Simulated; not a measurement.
# BF₃H₆OSi₂: trial inputs and their diagnosis

3 inputs were typed for BF₃H₆OSi₂. Each is run as it stands; the log then has to tell whether the result can be used.

Program: an electronic-structure code, Gaussian basis. Level of theory: the settings change from run to run. These are calculated values, not measurements.

## Step 1: The molecule

The geometry comes from an earlier relaxation with PBE0-D4 in a triple-zeta def2 set; it is a stationary point, not always the lowest conformer.

SMILES `F[B-](F)(F)[O+]([SiH3])[SiH3]`, 13 atoms, charge 0, spin multiplicity 1.

Atoms are counted from 1 here; the program's logs count them from 0.

Bond lengths: F1–B2 1.357 Å, B2–F3 1.347 Å, B2–F4 1.358 Å, B2–O5 1.713 Å, O5–Si6 1.702 Å, O5–Si7 1.702 Å, Si6–H8 1.473 Å, Si6–H9 1.476 Å, Si6–H10 1.481 Å, Si7–H11 1.473 Å, Si7–H12 1.476 Å, Si7–H13 1.481 Å. Angles: F1–B2–F3 115.5°, F1–B2–F4 115.9°, F1–B2–O5 101.5°, F3–B2–F4 115.5°, F3–B2–O5 103.8°, F4–B2–O5 101.5°, B2–O5–Si6 115.0°, B2–O5–Si7 114.9°, Si6–O5–Si7 129.7°, O5–Si6–H8 107.6°, O5–Si6–H9 109.1°, O5–Si6–H10 104.7°, H8–Si6–H9 113.1°, H8–Si6–H10 111.5°, H9–Si6–H10 110.5°, O5–Si7–H11 107.5°, O5–Si7–H12 109.0°, O5–Si7–H13 104.8° and more.

## Step 2: Input 1

in.yaml

```yaml
crystal:
  periodic: [false, false, false]
  atoms:
    - {symbol: F, position_ang: [-2.448396, -2.952054, -2.155616]}
    - {symbol: B, position_ang: [-2.072803, -0.419577, -2.312518]}
    - {symbol: F, position_ang: [-0.917772, 0.386858, -4.431730]}
    - {symbol: F, position_ang: [-4.002176, 1.051643, -1.478669]}
    - {symbol: O, position_ang: [0.141784, 0.051119, 0.001162]}
    - {symbol: Si, position_ang: [-0.099417, 2.853610, 1.560772]}
    - {symbol: Si, position_ang: [2.044541, -2.473683, 0.591624]}
    - {symbol: H, position_ang: [-0.397510, 4.856484, -0.350420]}
    - {symbol: H, position_ang: [-2.235251, 2.720580, 3.349347]}
    - {symbol: H, position_ang: [2.320839, 3.107890, 2.944232]}
    - {symbol: H, position_ang: [2.887177, -3.478612, -1.864470]}
    - {symbol: H, position_ang: [0.633409, -4.339933, 2.110270]}
    - {symbol: H, position_ang: [4.184124, -1.429898, 2.063794]}
basis:
  gaussian: {orbitals: cc-pVTZ-DK, final_grid: {core_spheres: 20, valence_spheres: 16, degree: 47}}
hamiltonian: {xc: {name: BHLYP}, dispersion: d3bj}
output: {forces: true}
```

Command:

```bash
dft run in.yaml --threads 4 --pin off --events-out ev --progress --plain --max-ram 11315MiB
```

The program printed, shortened:

```text
Functional definition: BHLYP
  name "BHLYP"
  cite "Becke, J. Chem. Phys. 98, 1372 (1993) doi:10.1063/1.464304"
  cite "Becke, Phys. Rev. A 38, 3098 (1988) doi:10.1103/PhysRevA.38.3098"
  cite "Lee, Yang & Parr, Phys. Rev. B 37, 785 (1988) doi:10.1103/PhysRevB.37.785"
[...]
1932 factors; their error is unknown
[...]
mean field -26723.80437541 eV, -982.0816967511 hartree, gradient 9.1e-6 eV, S^2 0.000000; 4 other end points of the search recorded, 0 dependent functions left out
[...]
reference -26723.80474342 eV, -982.0817102752 hartree; 37, 37 occupied and 265, 265 virtual orbitals, 1932 factors
Total energy: -26724.09975191 eV, -982.0925516374 hartree
Relativity: scalar
Atom 0 at    -2.448396    -2.952054    -2.155616 Å, force     0.457407     2.319119    -0.060138 eV/Å
Atom 1 at    -2.072803    -0.419577    -2.312518 Å, force    -0.746520    -0.146380    -0.835357 eV/Å
Atom 2 at    -0.917772     0.386858    -4.431730 Å, force    -1.052444    -0.765854     2.093594 eV/Å
Atom 3 at    -4.002176     1.051643    -1.478669 Å, force     1.869773    -1.315149    -0.684467 eV/Å
Atom 4 at     0.141784     0.051119     0.001162 Å, force     0.219296    -0.039720     0.323862 eV/Å
Atom 5 at    -0.099417     2.853610     1.560772 Å, force    -0.051906     0.767989     0.408017 eV/Å
Atom 6 at     2.044541    -2.473683     0.591624 Å, force     0.512385    -0.641026     0.130079 eV/Å
Atom 7 at    -0.397510     4.856484    -0.350420 Å, force     0.207251    -1.459425     1.331254 eV/Å
Atom 8 at    -2.235251     2.720580     3.349347 Å, force     1.515269     0.055484    -1.293835 eV/Å
Atom 9 at     2.320839     3.107890     2.944232 Å, force    -1.676322    -0.213880    -0.978586 eV/Å
Atom 10 at     2.887177    -3.478612    -1.864470 Å, force    -0.619674     0.746728     1.653430 eV/Å
Atom 11 at     0.633409    -4.339933     2.110270 Å, force     0.914364     1.343873    -1.047644 eV/Å
Atom 12 at     4.184124    -1.429898     2.063794 Å, force    -1.548879    -0.651759    -1.040207 eV/Å
Dipole moment:     2.469167     0.173004     2.532862 e Å
```

It took 29 s on 4 threads of Arm Neoverse V1, shared host; peak memory 1.2 GiB.

What is wrong: It ended without an error, which proves nothing about the input. The coordinates are in bohr but typed as ångström. The shortest distance is 2.54 Å (B2–F3), against 1.35 Å in the relaxed molecule. Its energy is no property of the relaxed molecule. Cure: take the coordinates from the file in ångström.

## Step 3: Input 2

in.yaml

```yaml
crystal:
  periodic: [false, false, false]
  atoms:
    - {symbol: F, position_ang: [-1.223369, -1.631644, -1.096317]}
    - {symbol: B, position_ang: [-1.171436, -0.143933, -1.196220]}
    - {symbol: F, position_ang: [-0.522315, 0.138666, -2.403207]}
    - {symbol: F, position_ang: [-2.138157, 0.416261, -0.854608]}
    - {symbol: O, position_ang: [0.185463, -0.112148, -0.001261]}
    - {symbol: Si, position_ang: [-0.076414, 1.538964, 0.992682]}
    - {symbol: Si, position_ang: [1.135886, -1.342012, 0.360041]}
    - {symbol: H, position_ang: [-0.197938, 2.574764, -0.199140]}
    - {symbol: H, position_ang: [-1.331192, 1.492127, 1.702099]}
    - {symbol: H, position_ang: [1.318436, 1.661932, 1.712440]}
    - {symbol: H, position_ang: [1.459083, -1.866971, -1.027418]}
    - {symbol: H, position_ang: [0.163951, -2.208601, 1.145653]}
    - {symbol: H, position_ang: [2.226566, -0.881192, 1.174554]}
basis:
  gaussian: {orbitals: def2-SVP}
hamiltonian: {xc: {name: PBE-QIDH}}
relax: {f_tol: 0.0001, max_steps: 3}
```

Same command.

The program printed:

```text
Functional definition: PBE-QIDH
  name "PBE-QIDH"
  cite "Brémond, Sancho-García, Pérez-Jiménez & Adamo, J. Chem. Phys. 141, 031101 (2014) doi:10.1063/1.4890314"
  cite "Perdew, Burke & Ernzerhof, Phys. Rev. Lett. 77, 3865 (1996) doi:10.1103/PhysRevLett.77.3865"
  parameter a = 3^(-1/3)
  parameter c = 1/3
  exchange = (1 - a)*pbe_x + a*exact_x
  correlation = (1 - c)*pbe_c + c*(mp2_os + mp2_ss)
1400 factors; integrals over basis functions are off by at most 3.8e-4 eV
mean field evaluation 1: about -26676.3991 eV, gradient 4.8e1 eV
mean field evaluation 2: about -26676.5109 eV, gradient 4.8e1 eV
mean field evaluation 4: about -26680.7045 eV, gradient 4.0e0 eV
mean field evaluation 8: about -26680.7500 eV, gradient 3.0e-1 eV
mean field evaluation 16: about -26680.7502 eV, gradient 9.2e-5 eV
mean field -26680.75022622 eV, -980.4994859516 hartree, gradient 4.3e-6 eV, S^2 0.000000; 0 other end points of the search recorded, 0 dependent functions left out
15 core orbitals not correlated: weight in the atoms' cores, before any rotation towards them, 1.000 or more for the frozen orbitals, at most 0.000 for the correlated occupied ones
reference -26680.75023867 eV, -980.4994864092 hartree; 22, 22 occupied and 99, 99 virtual orbitals, 1400 factors
second order -31.52558243 eV of doubles, -0.00000000 eV of singles
the calculation of the forces begins
relax step   1: F+E_penalty+E_count = -26691.25875370 eV  Δ(F+E_penalty+E_count) = +0.000e0 eV  max|allowed force component| = 1.067e1 eV/Å  Δτ_max = 0.0000 Å  (40 SCF iters, accepted)
these checks for a lower state are left out or cut short: starts, cluster_reference, orbital_swaps, neighbouring_geometries, increment
1400 factors; integrals over basis functions are off by at most 3.6e-4 eV
mean field -26682.91457589 eV, -980.5790243350 hartree, gradient 1.2e-6 eV, S^2 0.000000; 0 other end points of the search recorded, 0 dependent functions left out
15 core orbitals not correlated: weight in the atoms' cores, before any rotation towards them, 1.000 or more for the frozen orbitals, at most 0.000 for the correlated occupied ones
reference -26682.91458839 eV, -980.5790247942 hartree; 22, 22 occupied and 99, 99 virtual orbitals, 1400 factors
second order -31.48052505 eV of doubles, -0.00000000 eV of singles
the calculation of the forces begins
mean field evaluation 32: about -26682.7453 eV, gradient 8.8e-1 eV
relax step   2: F+E_penalty+E_count = -26693.40808424 eV  Δ(F+E_penalty+E_count) = -2.149e0 eV  max|allowed force component| = 3.508e0 eV/Å  Δτ_max = 0.1564 Å  (45 SCF iters, accepted)
these checks for a lower state are left out or cut short: starts, cluster_reference, orbital_swaps, neighbouring_geometries, increment
1400 factors; integrals over basis functions are off by at most 4.6e-4 eV
mean field -26683.46102526 eV, -980.5991059789 hartree, gradient 1.2e-6 eV, S^2 0.000000; 0 other end points of the search recorded, 0 dependent functions left out
15 core orbitals not correlated: weight in the atoms' cores, before any rotation towards them, 1.000 or more for the frozen orbitals, at most 0.000 for the correlated occupied ones
reference -26683.46103766 eV, -980.5991064344 hartree; 22, 22 occupied and 99, 99 virtual orbitals, 1400 factors
second order -31.33942905 eV of doubles, -0.00000000 eV of singles
the calculation of the forces begins
relax step   3: F+E_penalty+E_count = -26693.90750161 eV  Δ(F+E_penalty+E_count) = -4.994e-1 eV  max|allowed force component| = 7.323e-1 eV/Å  Δτ_max = 0.1551 Å  (45 SCF iters, accepted)
Error: geometry relaxation did not converge after 3 steps: max|allowed force component| = 7.32e-1 eV/Å (threshold 1.0e-4). Raise `relax.max_steps` over both its present limit and 3, loosen `relax.f_tol`, or start from a geometry closer to equilibrium. Where this run's directory can be resumed (`checkpoint.write`), a resume goes on for up to `relax.max_steps` more
```

Wall time 25 s (4 threads of Arm Neoverse V1, shared host); peak memory 0.55 GiB.

**Diagnosis.** The run did not converge. The relaxation is allowed too few steps for its threshold. The start was also shaken off the relaxed geometry, so there is far to go. Fix: raise relax.max_steps.

## Step 4: Input 3

in.yaml

```yaml
crystal:
  periodic: [false, false, false]
  atoms:
    - {symbol: F, position_ang: [-1.295635, -1.562159, -1.140703]}
    - {symbol: B, position_ang: [-1.096880, -0.222030, -1.223732]}
    - {symbol: F, position_ang: [-0.485664, 0.204716, -2.345169]}
    - {symbol: F, position_ang: [-2.117859, 0.556505, -0.782477]}
    - {symbol: O, position_ang: [0.075029, 0.027051, 0.000615]}
    - {symbol: Si, position_ang: [-0.052609, 1.510065, 0.825924]}
    - {symbol: Si, position_ang: [1.081924, -1.309016, 0.313074]}
    - {symbol: H, position_ang: [-0.210353, 2.569940, -0.185434]}
    - {symbol: H, position_ang: [-1.182843, 1.439668, 1.772398]}
    - {symbol: H, position_ang: [1.228135, 1.644624, 1.558020]}
    - {symbol: H, position_ang: [1.527828, -1.840802, -0.986635]}
    - {symbol: H, position_ang: [0.335186, -2.296593, 1.116706]}
    - {symbol: H, position_ang: [2.214142, -0.756669, 1.092112]}
basis:
  gaussian: {orbitals: cc-pVTZ}
total_charge: 1
magnetization: {spin_polarized: true, initial_magnetization: 1}
hamiltonian: {xc: {name: B3LYP}, dispersion: d3bjatm}
smearing: {width: 0.1}
```

Launched as before.

The program printed:

```text
Error: YAML parse error: error: line 22 column 1: unknown field `smearing`, expected one of crystal, accuracy, basis, kpoints, hamiltonian, magnetization, projection, total_charge, correlation, batch, efield, external_charges, scf, relax, neb, saddle, md, ramp, phonons, dielectric, real_time, elastic, magnetic_configurations, gw, evaluate, workflow, output, checkpoint, execution
  --> <input>:22:1
   |
20 | magnetization: {spin_polarized: true, initial_magnetization: 1}
21 | hamiltonian: {xc: {name: B3LYP}, dispersion: d3bjatm}
22 | smearing: {width: 0.1}
   | ^ unknown field `smearing`, expected one of crystal, accuracy, basis, kpoints, hamiltonian, magnetization, projection, total_charge, correlation, batch, efield, external_charges, scf, relax, neb, saddle, md, ramp, phonons, dielectric, real_time, elastic, magnetic_configurations, gw, evaluate, workflow, output, checkpoint, execution
```

Wall time 0.05 s (4 threads of Arm Neoverse V1, shared host).

**Diagnosis.** Refused before any calculation. The input holds a key that doesn't belong there. It also asks for charge 1 and multiplicity 2, another species or state than the molecule above. Cure: remove the key, or spell it as the input reference has it, and set charge and spin to those of the species named.

## Step 5: How the tries ended

```tsv
input	level	ended	cause	time
1	BHLYP/cc-pVTZ-DK	converged	the coordinates are in bohr but typed as ångström	29 s
2	PBE-QIDH/def2-SVP	not converged	the relaxation is allowed too few steps for its threshold	25 s
3	B3LYP/cc-pVTZ	refused	the input holds a key that doesn't belong there	0.05 s
```

In words: 1 converged, 1 not converged, 1 refused. A refusal costs next to no computing time. The dangerous case is the input that converges on a wrong geometry, charge, spin, basis or grid: often only a look at the input shows it.
